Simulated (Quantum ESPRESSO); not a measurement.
MoRu:

```
CELL_PARAMETERS angstrom
2.77741 0.00000 0.00000
-1.38871 2.40531 0.00000
0.00000 0.00000 4.46371
ATOMIC_POSITIONS crystal
Ru 0.33333 0.66667 0.50000
Mo 0.66667 0.33333 0.00000
```

The cell comes from a database or a generator and needn't be the stable form of this composition.

Base run:

```yaml
Program: Quantum ESPRESSO 7.5
Functional: PBEsol
Potentials_or_basis: PseudoDojo 0.4.1 SR PBEsol standard
Cutoff: 1143 eV
Density_cutoff: 4572 eV
k_mesh: 11 × 11 × 6
Occupations: fermi-dirac, width 0.05 eV
Spin: no spin polarisation
```

Its results: band gap on the k mesh none (metal or under the smearing width); pressure -10.9 GPa.

Problem. The run is repeated on the same cell with these changes: potentials or basis from PseudoDojo 0.4.1 SR PBEsol standard to PseudoDojo 0.4 FR PBEsol standard; spin from no spin polarisation to spin-orbit coupling, no magnetisation. What comes out?

Solution. Band gap on the k mesh none (metal or under the smearing width); pressure -10.4 GPa.

Wall times with 2 atoms in the input: PBEsol band structure, 37 s; PBEsol band structure with spin-orbit coupling, 3 min. They ran on 2 MPI ranks of Arm Neoverse V2. The times give a sense of scale, and aren't a controlled comparison. The hosts were shared with other jobs.
